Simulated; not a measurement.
# TePd: stress in a strained cell

TePd is deformed so: equal xy, yz and zx engineering shear strains of -1 %. What stress and forces result, by LAPW, PAW and all-electron datasets made for the crystal?

Computed with an electronic-structure code (DFT PBEsol, scalar-relativistic, unless a step's input says otherwise).

### 1 The structure to begin with

It takes space group P6_3/mmc (No. 194, hexagonal). Conventional cell: a = 4.152 Å, b = 4.152 Å, c = 5.672 Å, α = 90.00°, β = 90.00°, γ = 120.00°. Around Te (site symmetry -6m2) lie 6 Pd at 2.79 Å. Pd (site symmetry -3m) is surrounded by 6 Te at 2.79 Å and 2 Pd at 2.84 Å.

Structure file:

```cif
data_structure
_symmetry_space_group_name_H-M 'P 1'
_symmetry_Int_Tables_number 1
_cell_length_a 4.1521
_cell_length_b 4.1521
_cell_length_c 5.6719
_cell_angle_alpha 90.000
_cell_angle_beta 90.000
_cell_angle_gamma 120.000
_cell_volume 84.68
loop_
_atom_site_label
_atom_site_type_symbol
_atom_site_fract_x
_atom_site_fract_y
_atom_site_fract_z
_atom_site_occupancy
Te1 Te 0.33333 0.66667 0.25000 1
Te2 Te 0.66667 0.33333 0.75000 1
Pd1 Pd 0.00000 0.00000 0.00000 1
Pd2 Pd 0.00000 0.00000 0.50000 1
```

Atoms are numbered in the order of the input: Te1, Te2, Pd3, Pd4.

### 2 The deformed structure

Space group P6_3/mmc before, P-1 after.

### 3 LAPW, all electrons

File input.yaml:

```yaml
crystal:
  lattice:
    - [4.1520982337, -0.0207604912, -0.0207604912]
    - [-2.0940282296, 3.606202795, -0.0075988672]
    - [-0.0283595, -0.0283595, 5.6719]
  atoms:
    - { symbol: Te, position: [0.3333333333, 0.6666666667, 0.25] }
    - { symbol: Te, position: [0.6666666667, 0.3333333333, 0.75] }
    - { symbol: Pd, position: [0.0, 0.0, 0.0] }
    - { symbol: Pd, position: [0.0, 0.0, 0.5] }
kpoints:
  mp_grid: { grid: [11, 11, 7] }
  band_path:
    path:
      - [0.0, 0.0, 0.0]
      - [0.0, 0.0, 0.5]
      - [-0.5, 0.5, 0.0]
      - [0.0, 0.0, 0.0]
      - [0.0, -0.5, 0.0]
      - [-0.5, 0.0, 0.5]
      - [0.0, 0.0, 0.0]
      - [-0.5, 0.0, 0.0]
      - [0.0, -0.5, 0.5]
    npoints: 5
scf:
  occupations: { method: fermi_dirac, width: 0.03 }
hamiltonian:
  xc: pbesol
  pseudopotentials: { kind: all_electron, lapw: { basis_error: 0.001 } }
output:
  forces: true
  stress: true
  eigenvalues: true
```

Run with:

```console
$ dft run input.yaml --threads 1 --pin off --max-ram 4096MiB --backend cpu --events-out ev --progress --plain --runs-dir out
```

Log, cut to the lines that bear on the results:

```text
LAPW: plane waves up to 8.295 Å⁻¹, error target 1.0e-3 eV per atom; small_component_spin mean_spin; Pd in spheres of 1.386 Å, 28 of its electrons in bands, Dirac shells []; Te in spheres of 1.373 Å, 24 of its electrons in bands, Dirac shells []
[...]
Pseudopotentials: kind: all_electron
Pseudopotential: Te, LAPW, valence charge 24, Koelling and Harmon's equation, gaussian nucleus
Pseudopotential: Pd, LAPW, valence charge 28, Koelling and Harmon's equation, gaussian nucleus
Functional definition: PBEsol
[...]
Crystal: 4 atoms, lattice volume = 84.676 Å³
Basis set: ecut = 262.1571189391145 eV, 823 PW (Γ), exchange–correlation at level 2
Bands: 63, of which v1, the nominal top of the filled ones, is band 52 counted from 1 (51 counted from 0)
Symmetry: 2 space group operations
Space group: P-1 (ITA 2), of the structure as read, at distance tolerance 4.4e-5 Å
k-points: 424 of 847
[...]
SCF iter   1: F=—  HF=-644097.862579 eV  |F-HF|=—  |Δ(HF+E_count)|=         —  Δρ=5.67e-2  dr2=4.71e0  ethr=4.52e-3  ⟨swp⟩=2.0  Hψ=167388  notcnv=0
[...]
the basis was enlarged: its passes take 470.6 KiB over the memory plan, 1 of 1 planned eigensolver slots
[...]
SCF iter   8: F=-644094.393769 eV  HF=-644094.393769 eV  |F-HF|=1.09e-8  |Δ(HF+E_count)|=   1.04e-7  Δρ=5.04e-6  dr2=1.81e-8  ethr=3.04e-10  ⟨swp⟩=2.0  Hψ=77331  notcnv=0
[...]
NSCF: frozen V_eff on 41 k-points
SCF converged after 8 iterations
Free energy (F): -644094.393769 eV
[...]
E sigma→0 (E₀):  -644094.390454 eV
Entropy (-TS):   -0.006630 eV (-1.658 meV/atom)
Fermi energy:    17.054241 eV
[...]
--- Forces (eV/Å), atoms counted from 1 ---
  atom   1  Te    -0.01931503    -0.00095097    -0.00140889
  atom   2  Te     0.01931503     0.00095097     0.00140889
  atom   3  Pd     0.00000000     0.00000000     0.00000000
  atom   4  Pd     0.00000000     0.00000000     0.00000000
[...]
--- Stress (GPa, compression-positive) ---
       -0.391568       0.227762       0.229512
        0.227762      -0.403634       0.226488
        0.229512       0.226488      -1.469552
  P = ⅓ Tr σ = -0.7549 GPa (-7.549 kbar)
--- Band table (eV; the first three rows and the last of 424) ---
[...]
```

Wall time 6.6 min (1 thread of AMD EPYC 7R43 (Zen 3), shared host); peak memory 3.7 GiB.

Result: pressure -0.75 GPa; no gap; largest force 0.019 eV/Å.

### 4 PAW with frozen cores

File input.yaml:

```yaml
crystal:
  lattice:
    - [4.1520982337, -0.0207604912, -0.0207604912]
    - [-2.0940282296, 3.606202795, -0.0075988672]
    - [-0.0283595, -0.0283595, 5.6719]
  atoms:
    - { symbol: Te, position: [0.3333333333, 0.6666666667, 0.25] }
    - { symbol: Te, position: [0.6666666667, 0.3333333333, 0.75] }
    - { symbol: Pd, position: [0.0, 0.0, 0.0] }
    - { symbol: Pd, position: [0.0, 0.0, 0.5] }
kpoints:
  mp_grid: { grid: [11, 11, 7] }
scf:
  occupations: { method: fermi_dirac, width: 0.03 }
hamiltonian:
  xc: pbesol
  pseudopotentials: { kind: paw }
output:
  forces: true
  stress: true
  eigenvalues: true
  efg: { contact_densities: true }
```

Run with:

```console
$ dft run input.yaml --threads 1 --pin off --max-ram 4096MiB --backend cpu --events-out ev --progress --plain --runs-dir out
```

Log, cut to the lines that bear on the results:

```text
Pd, Te: output.efg is read without spin–orbit coupling, which moves field gradients at and beside such atoms by some per cent and up to a factor of two; PAW files take it under magnetization.noncollinear and magnetization.spin_orbit
[...]
Pseudopotentials: kind: paw
Pseudopotential: Te, paw, valence charge 16, recommended cutoff 420 eV (normal)
Pseudopotential: Pd, paw, valence charge 18, recommended cutoff 420 eV (normal)
[... 1 set-up line as earlier in the session ...]
[...]
Crystal: 4 atoms, lattice volume = 84.676 Å³
Basis set: ecut = 420 eV, 1641 PW (Γ), exchange–correlation on 60×60×80 points (8 copies of the dense FFT grid, shifted against one another)
Bands: 41, of which v1, the nominal top of the filled ones, is band 34 counted from 1 (33 counted from 0)
[... 2 set-up lines as earlier in the session ...]
k-points: 424 of 847
[...]
--- Stress (GPa, compression-positive) ---
       -0.386455       0.228305       0.229745
        0.228305      -0.398698       0.226825
        0.229745       0.226825      -1.453927
  P = ⅓ Tr σ = -0.7464 GPa (-7.464 kbar)
--- PAW observables at the nuclei: V_zz in 10²¹ V/m², potentials from the cell's mean, atoms counted from 1 ---
  atom   1  Te V_zz =    +2.339051   η = 0.7328   by run symmetry: allowed
            electrostatic potential = -8652.966603 V   contact ρ = 1466682.881864 e/Å³
  atom   2  Te V_zz =    +2.339051   η = 0.7328   by run symmetry: allowed
            electrostatic potential = -8652.966603 V   contact ρ = 1466682.881864 e/Å³
  atom   3  Pd V_zz =    -2.717616   η = 0.1268   by run symmetry: allowed
            electrostatic potential = -7250.673287 V   contact ρ = 864330.119467 e/Å³
  atom   4  Pd V_zz =    -2.705999   η = 0.1678   by run symmetry: allowed
            electrostatic potential = -7250.674256 V   contact ρ = 864330.172240 e/Å³
--- Band table (eV; the first three rows and the last of 424) ---
[...]
```

Run time: 48 s. Hardware: 1 thread of AMD EPYC 7R43 (Zen 3), shared host; peak memory 1.2 GiB.

Read from it: pressure -0.75 GPa; no gap; largest force 0.020 eV/Å; Vzz Te1 2.34 (η = 0.73), Pd3 -2.72 (η = 0.13), Pd4 -2.71 (η = 0.17) (10²¹ V/m²).

### 5 Datasets made for this crystal

Edit input.yaml of step 4 so:

```diff
@@ -16,3 +16,3 @@
   xc: pbesol
-  pseudopotentials: { kind: paw }
+  pseudopotentials: { kind: all_electron, datasets: crystal }
 output:
```

Run with:

```console
$ dft run input.yaml --threads 1 --pin off --max-ram 4096MiB --backend cpu --events-out ev --progress --plain --runs-dir out
```

Log, cut to the lines that bear on the results:

```text
[...]
band count auto-derived: 21 (N_el = 32.0; filled up to band 16; 20 by the electrons, moments and atoms)
Pd, Te: output.efg is read without spin–orbit coupling, which moves field gradients at and beside such atoms by some per cent and up to a factor of two; PAW files take it under magnetization.noncollinear and magnetization.spin_orbit
[...]
[... 1 set-up line as earlier in the session ...]
Pseudopotential: Te, paw, valence charge 16, recommended cutoff 260 eV (normal), Koelling and Harmon's equation, gaussian nucleus
Pseudopotential: Pd, paw, valence charge 18, recommended cutoff 260 eV (normal), Koelling and Harmon's equation, gaussian nucleus
[... 1 set-up line as earlier in the session ...]
[...]
Crystal: 4 atoms, lattice volume = 84.676 Å³
Basis set: ecut = 260 eV, 799 PW (Γ), exchange–correlation on 48×48×60 points (8 copies of the dense FFT grid, shifted against one another)
[...]
--- PAW observables at the nuclei: V_zz in 10²¹ V/m², potentials from the cell's mean, atoms counted from 1 ---
  atom   1  Te V_zz =    +2.547479   η = 0.6736   by run symmetry: allowed
            electrostatic potential = -8651.001806 V   contact ρ = 1466508.679301 e/Å³
  atom   2  Te V_zz =    +2.547479   η = 0.6736   by run symmetry: allowed
            electrostatic potential = -8651.001806 V   contact ρ = 1466508.679301 e/Å³
  atom   3  Pd V_zz =    -2.672156   η = 0.1185   by run symmetry: allowed
            electrostatic potential = -7248.813152 V   contact ρ = 864332.316553 e/Å³
  atom   4  Pd V_zz =    -2.660866   η = 0.1532   by run symmetry: allowed
            electrostatic potential = -7248.813063 V   contact ρ = 864332.368882 e/Å³
--- Band table (eV; the first three rows and the last of 424) ---
  k-point 0: bands = ["3.5007", "5.8862", "10.4587", "11.5579", "11.5605", "12.5061", "13.3168", "13.3498", "13.7816", "13.7877", "14.8411", "14.8424", "15.8950", "15.9374", "16.7452", "17.4918", "18.7955", "18.8159", "19.3030"]
[...]
```

Run time: 80 s. Hardware: 1 thread of AMD EPYC 7R43 (Zen 3), shared host; peak memory 1.9 GiB.

Result: pressure -0.76 GPa; no gap; largest force 0.019 eV/Å; Vzz Te1 2.55 (η = 0.67), Pd3 -2.67 (η = 0.12), Pd4 -2.66 (η = 0.15) (10²¹ V/m²).

### 6 Side by side

Stress (GPa, compression positive):

```
          method     xx     yy     zz    yz    xz    xy
            LAPW  -0.39  -0.40  -1.47  0.23  0.23  0.23
             PAW  -0.39  -0.40  -1.45  0.23  0.23  0.23
crystal datasets  -0.39  -0.40  -1.47  0.23  0.23  0.23
```

Forces (eV/Å):

```
atom  LAPW x  LAPW y  LAPW z   PAW x   PAW y   PAW z  crystal datasets x  crystal datasets y  crystal datasets z
 Te1  -0.019  -0.001  -0.001  -0.019  -0.001  -0.001              -0.019              -0.001              -0.001
 Te2   0.019   0.001   0.001   0.019   0.001   0.001               0.019               0.001               0.001
 Pd3   0.000   0.000   0.000   0.000   0.000   0.000               0.000               0.000               0.000
 Pd4   0.000   0.000   0.000   0.000   0.000   0.000               0.000               0.000               0.000
```

```
          method  pressure (GPa)  largest force (eV/Å)  Vzz Te1 (10²¹ V/m²)  Vzz Pd3 (10²¹ V/m²)  Vzz Pd4 (10²¹ V/m²)  SCF cycles, by the record's count
            LAPW           -0.75                 0.019                    –                    –                    –                                  8
             PAW           -0.75                 0.020                 2.34                -2.72                -2.71                                  6
crystal datasets           -0.76                 0.019                 2.55                -2.67                -2.66                                 11
```

### 7 Outcome

| quantity | value |
| --- | --- |
| pressure | LAPW -0.75, PAW -0.75, crystal datasets -0.76 GPa |
| largest shear or deviatoric stress (LAPW) | 0.71 GPa |

**Reading.** The largest part of the stress beyond the pressure is 0.71 GPa in size, in the zz component; the atoms are carried along and not relaxed. No run of the undeformed cell stands beside it, so pressure and stress hold what the given cell had before the change, as far as its symmetry allows. PAW: stress within 0.02 GPa of LAPW. Crystal datasets: stress within 0.01 GPa of LAPW. Spin-orbit coupling is left out, though the cell holds Te; in elements this heavy it can shift bands and gaps by tenths of an eV.
